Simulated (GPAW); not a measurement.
Runs of GPAW 26.7.0 on TiClO. The structure is orthorhombic, space group Pmmn (No. 59). Conventional cell: a = 3.380 Å, b = 3.790 Å, c = 8.030 Å, α = 90.00°, β = 90.00°, γ = 90.00°. Around Cl (site symmetry mm2) lie 2 Ti at 2.32 Å. O (site symmetry mm2) has 2 Ti at 1.95 Å as nearest neighbours. 

```csv
task,level,potentials or basis,cell,k mesh,cutoff (eV),maxiter,band path,band points,ranks,convergence,mesh quality,gap on the mesh (eV),pressure (GPa),largest force (eV/Å)
band structure,LDA,"the program's PAW data sets (release 1.2.1) made for this functional, pw",as given,5 × 5 × 3,800,150,"GXSYGZURTZ,YT,UX,SR",100,-,-,coarse,-,-4.9,1.89
single point,PBEsol,"PAW data sets generated in the run's folder for this functional, pw","atoms moved at random, drawn with an rms of 0.05 Å",8 × 7 × 4,800,150,-,-,4,-,not flagged,none,-0.5,2.44
single point,r2SCAN,"GPAW PAW data sets (gpaw-data 1.2.1), pw",as given,6 × 6 × 3,650,120,-,-,-,default,not flagged,none,(c),(a)
single point,PBEsol,"PAW data sets generated in the run's folder for this functional, pw",as given,8 × 7 × 4,800,150,-,-,-,-,not flagged,none,(b),1.81
band structure,PBEsol,"PAW data sets generated in the run's folder for this functional, pw",as given,5 × 5 × 3,800,150,"GXSYGZURTZ,YT,UX,SR",100,-,-,coarse,-,-1.3,1.80
```

Alike in all rows: no spin polarisation; smearing fermi-dirac 0.05 eV.

Q: Fill in the values left out.

A: (a) 1.60; (b) -1.4; (c) -0.4.

Caveats: some runs use coarse meshes; the cell's inner coordinates are idealised or old, which leaves forces on the atoms; semilocal functionals often make such compounds metallic where correlation or magnetic order opens a gap, which also shifts bond lengths; this functional lacks dispersion, which binds the layers, so the pressure and a relaxed spacing across them are unreliable (some runs); the cutoff is short for stress and forces, so pressures can be off by a GPa or more (some runs); the PAW data sets were made with another functional, which shifts forces and pressure a little (some runs).

A gap of «none» marks a metal or a gap under the smearing width.

Runs at the PBE level aren't shown here.

Wall-clock times with 6 atoms in the input: r2SCAN single point, 2.5 min on one thread; PBEsol single point (2 runs), 3.3 to 4.8 min each on 1 to 4 threads or MPI ranks; PBEsol band structure, 6.5 min on one thread; LDA band structure, 7 min on one thread. They ran on AMD EPYC 9R45 (Zen 5) or Arm Neoverse V2. This isn't a like-for-like benchmark. The hosts were shared with other jobs, which can slow a run.
